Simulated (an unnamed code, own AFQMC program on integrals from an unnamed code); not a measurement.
**Ga₂SiH (doublet): quantum Monte Carlo beside coupled cluster at scale of all distances = 1.286, cc-pVDZ**

How near does AFQMC come to the top of the ladder for Ga₂SiH (doublet)?

Computed with the unnamed code, Gaussian basis, and an in-house AFQMC program on its integrals; all values are calculated. Level: cc-pVDZ, frozen cores.

To be run: PBE (unrestricted); r2SCAN (unrestricted); PBE0 (unrestricted); B3LYP (unrestricted); wB97M-V (unrestricted); B2PLYP (unrestricted); CCSD(T) on UHF; CCSDT(Q) on UHF; Phaseless AFQMC, CISD trial on UHF; CCSD(T) on ROHF; CCSDT(Q) on ROHF; Phaseless AFQMC, CISD trial on ROHF.

4 further runs of the same task are left out: 4 that didn't finish. Runs told in other sessions of the task aren't counted.

## 1. The system

The geometry derives from a PBE0/def2-TZVP stationary point (not a proven minimum). All distances are scaled together. No spin-orbit coupling is included. The filled d shell of Ga may be among the frozen orbitals whatever the setting's name suggests.

4 atoms, charge 0, spin multiplicity 2.

Atoms are counted from 1 here; the program's logs count them from 0.

No contacts short enough for the rule that draws bonds.

## 2. PBE (unrestricted)

Input file in.yaml:

```yaml
crystal:
  periodic: [false, false, false]
  atoms:
    - {symbol: Ga, position_ang: [-0.000002, -0.670693, 3.237082]}
    - {symbol: Si, position_ang: [-0.000016, -0.310413, -0.000041]}
    - {symbol: Ga, position_ang: [-0.000002, -0.670691, -3.237113]}
    - {symbol: H, position_ang: [0.000021, 1.651798, 0.000072]}
basis:
  gaussian: {orbitals: cc-pVDZ}
magnetization: {spin_polarized: true, initial_magnetization: 1}
hamiltonian: {xc: {name: PBE}}
output: {orbitals: {seedname: orbitals}}
```

Launch:

```console
$ dft run in.yaml --threads 1 --pin off --events-out ev --progress --plain --max-ram 1382MiB
```

What it wrote:

```text
Functional definition: PBE
  name "PBE"
  cite "Perdew, Burke & Ernzerhof, Phys. Rev. Lett. 77, 3865 (1996) doi:10.1103/PhysRevLett.77.3865"
  parent pbe
  parameter kappa = 0.804
  parameter beta = 0.06672455060314922
  exchange = pbe_x(kappa = kappa, mu = beta*pi^2/3)
  correlation = pbe_c(beta = beta)
877 factors; integrals over basis functions are off by at most 2.0e-3 eV
mean field evaluation 1: about -112621.8505 eV, gradient 1.6e1 eV
mean field evaluation 2: about -112573.6147 eV, gradient 4.7e1 eV
mean field evaluation 4: about -112624.8972 eV, gradient 2.9e0 eV
mean field evaluation 8: about -112625.0287 eV, gradient 3.2e-2 eV
mean field evaluation 16: about -112625.0274 eV, gradient 1.8e-5 eV
mean field evaluation 32: about -112622.3612 eV, gradient 9.0e0 eV
mean field evaluation 64: about -112623.9108 eV, gradient 4.2e-1 eV
mean field evaluation 96: about -112624.7213 eV, gradient 1.1e0 eV
mean field -112625.02741231 eV, -4138.8934174168 hartree, gradient 1.8e-5 eV, S^2 0.754157; 8 other end points of the search recorded, 0 dependent functions left out
reference -112625.02745306 eV, -4138.8934189146 hartree; 39, 38 occupied and 38, 39 virtual orbitals, 877 factors
Total energy: -112625.02745306 eV, -4138.8934189146 hartree
```

Wall time 16 s (1 thread of AMD EPYC 7R13 (Zen 3), shared host).

From the report: ⟨S²⟩ of the determinant 0.754 (pure doublet: 0.75).

## 3. r2SCAN (unrestricted)

Changes to in.yaml since step 2:

```diff
@@ -10,3 +10,2 @@
 magnetization: {spin_polarized: true, initial_magnetization: 1}
-hamiltonian: {xc: {name: PBE}}
-output: {orbitals: {seedname: orbitals}}
+hamiltonian: {xc: {name: r2SCAN}}
```

The command is unchanged.

What it wrote, cut to the lines that bear on the results:

```text
Functional definition: r2SCAN
  name "r2SCAN"
  cite "Furness, Kaplan, Ning, Perdew & Sun, J. Phys. Chem. Lett. 11, 8208 (2020) doi:10.1021/acs.jpclett.0c02405"
  cite "Furness, Kaplan, Ning, Perdew & Sun, J. Phys. Chem. Lett. 11, 9248 (2020) doi:10.1021/acs.jpclett.0c03077"
  parent r2scan
[...]
877 factors; integrals over basis functions are off by at most 2.0e-3 eV
[...]
mean field -112642.79501470 eV, -4139.5463647616 hartree, gradient 7.9e-6 eV, S^2 0.758750; 10 other end points of the search recorded, 0 dependent functions left out
reference -112642.79503153 eV, -4139.5463653798 hartree; 39, 38 occupied and 38, 39 virtual orbitals, 877 factors
Total energy: -112642.79503153 eV, -4139.5463653798 hartree
```

It took 45 s on 1 thread of AMD EPYC 7R13 (Zen 3), shared host.

From the report: ⟨S²⟩ of the determinant 0.759 (pure doublet: 0.75).

## 4. PBE0 (unrestricted)

Changes to in.yaml since step 3:

```diff
@@ -10,2 +10,3 @@
 magnetization: {spin_polarized: true, initial_magnetization: 1}
-hamiltonian: {xc: {name: r2SCAN}}
+hamiltonian: {xc: {name: PBE0}}
+output: {orbitals: {seedname: orbitals}}
```

Same command.

What it wrote, cut to the lines that bear on the results:

```text
Functional definition: PBE0
  name "PBE0"
  cite "Adamo & Barone, J. Chem. Phys. 110, 6158 (1999) doi:10.1063/1.478522"
  cite "Perdew, Burke & Ernzerhof, Phys. Rev. Lett. 77, 3865 (1996) doi:10.1103/PhysRevLett.77.3865"
  parent pbe
[...]
877 factors; integrals over basis functions are off by at most 2.0e-3 eV
[...]
mean field -112627.38049773 eV, -4138.9798917112 hartree, gradient 2.1e-5 eV, S^2 0.756726; 6 other end points of the search recorded, 0 dependent functions left out
reference -112627.38052840 eV, -4138.9798928383 hartree; 39, 38 occupied and 38, 39 virtual orbitals, 877 factors
Total energy: -112627.38052840 eV, -4138.9798928383 hartree
```

Run time: 14 s. Hardware: 1 thread of AMD EPYC 7R13 (Zen 3), shared host; peak memory 0.25 GiB.

From the report: ⟨S²⟩ of the determinant 0.757 (pure doublet: 0.75).

## 5. B3LYP (unrestricted)

Changes to in.yaml since step 4:

```diff
@@ -10,3 +10,2 @@
 magnetization: {spin_polarized: true, initial_magnetization: 1}
-hamiltonian: {xc: {name: PBE0}}
-output: {orbitals: {seedname: orbitals}}
+hamiltonian: {xc: {name: B3LYP}}
```

The command is unchanged.

What it wrote, cut to the lines that bear on the results:

```text
Functional definition: B3LYP
  name "B3LYP"
  cite "Stephens, Devlin, Chabalowski & Frisch, J. Phys. Chem. 98, 11623 (1994) doi:10.1021/j100096a001"
  cite "Becke, Phys. Rev. A 38, 3098 (1988) doi:10.1103/PhysRevA.38.3098"
  cite "Lee, Yang & Parr, Phys. Rev. B 37, 785 (1988) doi:10.1103/PhysRevB.37.785"
  cite "Vosko, Wilk & Nusair, Can. J. Phys. 58, 1200 (1980) doi:10.1139/p80-159"
[...]
877 factors; integrals over basis functions are off by at most 2.0e-3 eV
[...]
mean field -112648.11758343 eV, -4139.7419655547 hartree, gradient 2.2e-5 eV, S^2 0.753871; 10 other end points of the search recorded, 0 dependent functions left out
reference -112648.11783815 eV, -4139.7419749154 hartree; 39, 38 occupied and 38, 39 virtual orbitals, 877 factors
Total energy: -112648.11783815 eV, -4139.7419749154 hartree
```

Run time: 20 s. Hardware: 1 thread of AMD EPYC 7R13 (Zen 3), shared host; peak memory 0.34 GiB.

From the report: ⟨S²⟩ of the determinant 0.754 (pure doublet: 0.75).

## 6. wB97M-V (unrestricted)

Changes to in.yaml since step 5:

```diff
@@ -10,2 +10,3 @@
 magnetization: {spin_polarized: true, initial_magnetization: 1}
-hamiltonian: {xc: {name: B3LYP}}
+hamiltonian: {xc: {name: wB97M-V}}
+output: {orbitals: {seedname: orbitals}}
```

The command is unchanged.

What it wrote, cut to the lines that bear on the results:

```text
Functional definition: wB97M-V
  name "wB97M-V"
  cite "Mardirossian & Head-Gordon, J. Chem. Phys. 144, 214110 (2016) doi:10.1063/1.4952647"
  cite "Becke, J. Chem. Phys. 107, 8554 (1997) doi:10.1063/1.475007"
  cite "Vydrov & Van Voorhis, J. Chem. Phys. 133, 244103 (2010) doi:10.1063/1.3521275"
  # Of w^i u^j: cxij and so on, Table III.
[...]
  gx(w, u) = 1 - cx + cx01*u + cx10*w
  gss(w, u) = css00 + css04*u^4 + css10*w + css20*w^2 + css43*w^4*u^3
  gos(w, u) = cos00 + cos10*w + (cos20 + cos21*u)*w^2 + (cos60 + cos61*u)*w^6
[...]
      + integral(e_c_pw_mod_opposite_spin*gos(b97_w_opposite, b97_u_opposite)) + vv10(b, c)
877 factors; integrals over basis functions are off by at most 2.0e-3 eV
247 factors; integrals over basis functions are off by at most 1.6e-5 eV
[...]
mean field -112637.93897532 eV, -4139.3679086057 hartree, gradient 9.3e-6 eV, S^2 0.755158; 6 other end points of the search recorded, 0 dependent functions left out
reference -112637.93902061 eV, -4139.3679102701 hartree; 39, 38 occupied and 38, 39 virtual orbitals, 877 factors
Total energy: -112637.93902061 eV, -4139.3679102701 hartree
```

It took 47 s on 1 thread of AMD EPYC 7R13 (Zen 3), shared host; peak memory 0.45 GiB.

From the report: ⟨S²⟩ of the determinant 0.755 (pure doublet: 0.75).

## 7. B2PLYP (unrestricted)

Changes to in.yaml since step 6:

```diff
@@ -10,3 +10,3 @@
 magnetization: {spin_polarized: true, initial_magnetization: 1}
-hamiltonian: {xc: {name: wB97M-V}}
-output: {orbitals: {seedname: orbitals}}
+hamiltonian: {xc: {name: B2PLYP}}
+correlation: {electrons: outside_noble_gas}
```

Same command.

What it wrote, cut to the lines that bear on the results:

```text
Functional definition: B2PLYP
  name "B2PLYP"
  cite "Grimme, J. Chem. Phys. 124, 034108 (2006) doi:10.1063/1.2148954"
  cite "Becke, Phys. Rev. A 38, 3098 (1988) doi:10.1103/PhysRevA.38.3098"
  cite "Lee, Yang & Parr, Phys. Rev. B 37, 785 (1988) doi:10.1103/PhysRevB.37.785"
[...]
877 factors; integrals over basis functions are off by at most 2.0e-3 eV
[...]
mean field -112616.69359284 eV, -4138.5871552002 hartree, gradient 1.6e-8 eV, S^2 0.760582; 8 other end points of the search recorded, 0 dependent functions left out
33 core orbitals not correlated: weight in the atoms' cores, before any rotation towards them, 1.000 or more for the frozen orbitals, at most 0.000 for the correlated occupied ones
reference -112616.69375505 eV, -4138.5871611614 hartree; 6, 5 occupied and 38, 39 virtual orbitals, 877 factors
second order -6.32905975 eV of doubles, -0.00000000 eV of singles
Total energy: -112618.40260118 eV, -4138.6499600984 hartree
```

Wall time 45 s (1 thread of AMD EPYC 7R13 (Zen 3), shared host); peak memory 0.34 GiB.

From the report: ⟨S²⟩ of the determinant 0.761 (pure doublet: 0.75).

## 8. CCSD(T) on UHF

Changes to in.yaml since step 7:

```diff
@@ -10,3 +10,2 @@
 magnetization: {spin_polarized: true, initial_magnetization: 1}
-hamiltonian: {xc: {name: B2PLYP}}
-correlation: {electrons: outside_noble_gas}
+correlation: {method: ccsd_t, electrons: outside_noble_gas, hamiltonian_folder: ham}
```

Same command.

What it wrote, cut to the lines that bear on the results:

```text
Functional definition: HF
  name "HF"
  cite "Fock, Z. Phys. 61, 126 (1930) doi:10.1007/BF01340294"
  parent pbe
[...]
877 factors; integrals over basis functions are off by at most 2.0e-3 eV
[...]
mean field -112541.64717089 eV, -4135.8292500619 hartree, gradient 3.6e-6 eV, S^2 1.407342; 30 other end points of the search recorded, 0 dependent functions left out
determinant -112541.64717089 eV, -4135.8292500619 hartree, with singles and doubles -112547.26984151 eV, -4136.0358793961 hartree
determinant -112541.64715646 eV, -4135.8292495317 hartree, with singles and doubles -112547.26983540 eV, -4136.0358791715 hartree
determinant -112541.22377349 eV, -4135.8136904943 hartree, with singles and doubles -112546.55718354 eV, -4136.0096896987 hartree
determinant -112541.14572468 eV, -4135.8108222537 hartree, with singles and doubles -112546.41648360 eV, -4136.0045190712 hartree
[...]
determinant -112540.06854215 eV, -4135.7712365257 hartree, with singles and doubles -112545.21991251 eV, -4135.9605458949 hartree
determinant -112541.64717089 eV, -4135.8292500619 hartree, with singles and doubles -112547.29178576 eV, -4136.0366858322 hartree
determinant -112541.64715646 eV, -4135.8292495317 hartree, with singles and doubles -112547.29178081 eV, -4136.0366856504 hartree
determinant -112541.46860601 eV, -4135.8226879236 hartree, with singles and doubles -112547.33107236 eV, -4136.0381295884 hartree
33 core orbitals not correlated: weight in the atoms' cores, before any rotation towards them, 1.000 or more for the frozen orbitals, at most 0.000 for the correlated occupied ones
reference -112541.64717089 eV, -4135.8292500619 hartree; 6, 5 occupied and 38, 39 virtual orbitals, 877 factors
second order -4.03857600 eV of doubles, -0.00000000 eV of singles
cycle   1  -5.64461524 eV  change   -3.7e-7 eV  update   4.8e-6
perturbative correction -0.29141383 eV, -0.0107092607 hartree
Total energy: -112547.58319996 eV, -4136.0473951065 hartree
```

It took 2.9 min on 1 thread of AMD EPYC 7R13 (Zen 3), shared host; peak memory 0.29 GiB.

From the report: ⟨S²⟩ of the determinant 1.407 (pure doublet: 0.75); correlation -5.9360 eV; T1 0.082; largest double amplitude 0.16. The determinant of CCSD(T) (⟨S²⟩ 1.41) is far from a pure spin state, so its energy mixes those of several spin states; high orders of coupled cluster remove much of that, low ones don't.

This run also writes the integrals to the folder ham.

## 9. CCSDT(Q) on UHF

Changes to in.yaml since step 8:

```diff
@@ -10,2 +10,2 @@
 magnetization: {spin_polarized: true, initial_magnetization: 1}
-correlation: {method: ccsd_t, electrons: outside_noble_gas, hamiltonian_folder: ham}
+correlation: {method: ccsdt_q, electrons: outside_noble_gas}
```

Same command.

What it wrote, cut to the lines that bear on the results:

```text
Functional definition: HF
  name "HF"
  cite "Fock, Z. Phys. 61, 126 (1930) doi:10.1007/BF01340294"
  parent pbe
[...]
1509 factors; integrals over basis functions are off by at most 1.9e-7 eV
[...]
mean field -112541.64720638 eV, -4135.8292513661 hartree, gradient 4.1e-6 eV, S^2 1.407345; 30 other end points of the search recorded, 0 dependent functions left out
determinant -112541.64720638 eV, -4135.8292513661 hartree, with singles and doubles -112547.26987271 eV, -4136.0358805428 hartree
determinant -112541.64719195 eV, -4135.8292508359 hartree, with singles and doubles -112547.26986678 eV, -4136.0358803249 hartree
determinant -112541.22381864 eV, -4135.8136921537 hartree, with singles and doubles -112546.55723067 eV, -4136.0096914308 hartree
determinant -112541.14577187 eV, -4135.8108239876 hartree, with singles and doubles -112546.41652217 eV, -4136.0045204886 hartree
[...]
determinant -112541.64720638 eV, -4135.8292513661 hartree, with singles and doubles -112547.29182042 eV, -4136.0366871062 hartree
determinant -112541.64719195 eV, -4135.8292508359 hartree, with singles and doubles -112547.29181508 eV, -4136.0366869097 hartree
determinant -112541.46863811 eV, -4135.8226891035 hartree, with singles and doubles -112547.33110622 eV, -4136.0381308325 hartree
33 core orbitals not correlated: weight in the atoms' cores, before any rotation towards them, 1.000 or more for the frozen orbitals, at most 0.000 for the correlated occupied ones
reference -112541.64720638 eV, -4135.8292513661 hartree; 6, 5 occupied and 38, 39 virtual orbitals, 1509 factors
second order -4.03860563 eV of doubles, -0.00000000 eV of singles
cycle   1  -4.92296013 eV  change   -8.8e-1 eV  update   1.3e-1
[...]
cycle  34  -6.07576758 eV  change   -9.8e-7 eV  update   9.5e-7
perturbative correction -0.05594723 eV, -0.0020560228 hartree
Total energy: -112547.77892119 eV, -4136.0545877290 hartree
```

Run time: 6.2 min. Hardware: 1 thread of AMD EPYC 7R13 (Zen 3), shared host; peak memory 0.62 GiB.

From the report: ⟨S²⟩ of the determinant 1.407 (pure doublet: 0.75); correlation -6.1317 eV; T1 0.113; largest double amplitude 0.24. The determinant of CCSDT(Q) (⟨S²⟩ 1.41) is far from a pure spin state, so its energy mixes those of several spin states; high orders of coupled cluster remove much of that, low ones don't.

## 10. Phaseless AFQMC, CISD trial on UHF

It reads the integrals that the CCSD(T) run on this determinant wrote.

Launch:

```console
$ afqmc ham --method phaseless --trial cisd --walkers 60 --populations 1 --least-time 40 --time-step 0.005 --steps-per-block 50 --equilibration-blocks 40 --max-blocks 300 --target-error 0.0008 --factor-cut 1e-05 --start spin_pure --seed 7774 --release-times 0.24,0.51,0.99,1.62,2.4 --release-step 0.03 --release-every 4 --taylor-order 6
```

What it wrote:

```text
orbitals 44  electrons 6 5  factors 317 of 877
reference energy -4135.82925006 Eh
CCSD correlation -0.20743538 Eh in 21 cycles, weight of the determinant in the CISD state 0.6812
energy of the start -4136.001343 Eh
 block  time / (1/Eh)  mean weight  energy / Eh
     1     0.250  1.0004  -4136.009088
     2     0.500  0.9992  -4136.015558
     3     0.750  1.0009  -4136.021663
     4     1.000  0.9976  -4136.026483
     5     1.250  0.9999  -4136.027538
     6     1.500  0.9982  -4136.027552
     7     1.750  1.0011  -4136.029422
     8     2.000  0.9992  -4136.033934
     9     2.250  1.0013  -4136.040279
    10     2.500  0.9982  -4136.035814
    15     3.750  0.9990  -4136.045183
    22     5.500  1.0003  -4136.049493
    29     7.250  1.0005  -4136.050440
    36     9.000  0.9997  -4136.044741
    43    10.750  1.0019  -4136.051765
    50    12.500  0.9990  -4136.062614
    57    14.250  1.0004  -4136.054279
    64    16.000  0.9998  -4136.050515
    71    17.750  1.0036  -4136.038485
    78    19.500  1.0003  -4136.044406
    85    21.250  0.9997  -4136.039945
    92    23.000  1.0001  -4136.049074
    99    24.750  1.0008  -4136.049141
   106    26.500  1.0007  -4136.050825
   113    28.250  0.9991  -4136.032547
   120    30.000  1.0012  -4136.044535
   127    31.750  0.9985  -4136.051115
   134    33.500  0.9995  -4136.043299
   141    35.250  1.0013  -4136.049285
   148    37.000  0.9983  -4136.044884
   155    38.750  1.0000  -4136.056492
   162    40.500  1.0015  -4136.055114
   169    42.250  1.0022  -4136.059754
   176    44.000  0.9988  -4136.047565
   183    45.750  0.9993  -4136.044883
   190    47.500  1.0000  -4136.061412
   197    49.250  1.0013  -4136.057815
   204    51.000  0.9990  -4136.052250
   211    52.750  0.9999  -4136.052271
   218    54.500  0.9991  -4136.060034
   225    56.250  1.0002  -4136.056521
   232    58.000  0.9991  -4136.043032
   239    59.750  0.9992  -4136.048481
   246    61.500  0.9975  -4136.046678
   253    63.250  1.0006  -4136.049169
   260    65.000  1.0000  -4136.053275
   267    66.750  1.0016  -4136.048621
   274    68.500  0.9983  -4136.047311
blocks merged  error / Eh  count
     1  0.000414  240
     2  0.000530  120
     4  0.000669  60
     8  0.000760  30
    16  0.000961  15
released: time / (1/Eh)  energy / Eh  error  mean overlap
  0.24  -4136.050085  0.000857  1.0017
  0.51  -4136.050357  0.000875  1.0040
  0.99  -4136.052756  0.001074  0.9817
  1.62  -4136.052259  0.001358  0.9872
  2.40  -4136.052791  0.001832  1.0028
energy -4136.049848 +/- 0.000760 Eh
```

Energy -112547.6500 ± 0.0207 eV. Caveats: constraint bias not in the error. The error still grows with block length (0.0182 to 0.0262 eV), so the bar may be too small.

## 11. CCSD(T) on ROHF

Changes to in.yaml since step 9:

```diff
@@ -9,3 +9,3 @@
   gaussian: {orbitals: cc-pVDZ}
-magnetization: {spin_polarized: true, initial_magnetization: 1}
-correlation: {method: ccsdt_q, electrons: outside_noble_gas}
+magnetization: {spin_polarized: false, initial_magnetization: 1}
+correlation: {method: ccsd_t, electrons: outside_noble_gas, hamiltonian_folder: ham}
```

Launch:

```console
$ dft run in.yaml --threads 1 --pin off --events-out ev --progress --plain --max-ram 1382MiB
```

What it wrote, cut to the lines that bear on the results:

```text
Functional definition: HF
  name "HF"
  cite "Fock, Z. Phys. 61, 126 (1930) doi:10.1007/BF01340294"
  parent pbe
[...]
877 factors; integrals over basis functions are off by at most 2.0e-3 eV
[...]
mean field -112541.35700847 eV, -4135.8185867897 hartree, gradient 1.6e-6 eV, S^2 0.750000; 20 other end points of the search recorded, 0 dependent functions left out
[...]
determinant -112541.35700847 eV, -4135.8185867897 hartree, with singles and doubles -112547.32766095 eV, -4136.0380042211 hartree
determinant -112540.59733688 eV, -4135.7906693738 hartree, with singles and doubles -112546.40721633 eV, -4136.0041785055 hartree
determinant -112540.04045613 eV, -4135.7702043837 hartree, with singles and doubles -112546.36224126 eV, -4136.0025257022 hartree
determinant -112540.03174887 eV, -4135.7698843976 hartree, with singles and doubles -112546.20364621 eV, -4135.9966974416 hartree
[...]
determinant -112541.24540217 eV, -4135.8144853339 hartree, with singles and doubles -112547.33244743 eV, -4136.0381801213 hartree
determinant -112541.24540217 eV, -4135.8144853339 hartree, with singles and doubles -112547.33215831 eV, -4136.0381694961 hartree
determinant -112541.35700847 eV, -4135.8185867897 hartree, with singles and doubles -112547.32633911 eV, -4136.0379556446 hartree
unrestricted determinant -112541.64717089 eV, -4135.8292500619 hartree, S^2 1.4073
33 core orbitals not correlated: weight in the atoms' cores, before any rotation towards them, 1.000 or more for the frozen orbitals, at most 0.000 for the correlated occupied ones
reference -112541.35700847 eV, -4135.8185867897 hartree; 6, 5 occupied and 38, 39 virtual orbitals, 877 factors
second order -4.61076673 eV of doubles, -0.05241001 eV of singles
cycle   1  -5.96933649 eV  change   -5.8e-6 eV  update   5.1e-6
perturbative correction -0.31660303 eV, -0.0116349469 hartree
Total energy: -112547.64294799 eV, -4136.0495908064 hartree
```

Run time: 1.9 min. Hardware: 1 thread of AMD EPYC 7R13 (Zen 3), shared host; peak memory 0.29 GiB.

From the report: correlation -6.2859 eV; T1 0.039; largest double amplitude 0.11.

This run also writes the integrals to the folder ham.

(Continued in part 2 of 2.)
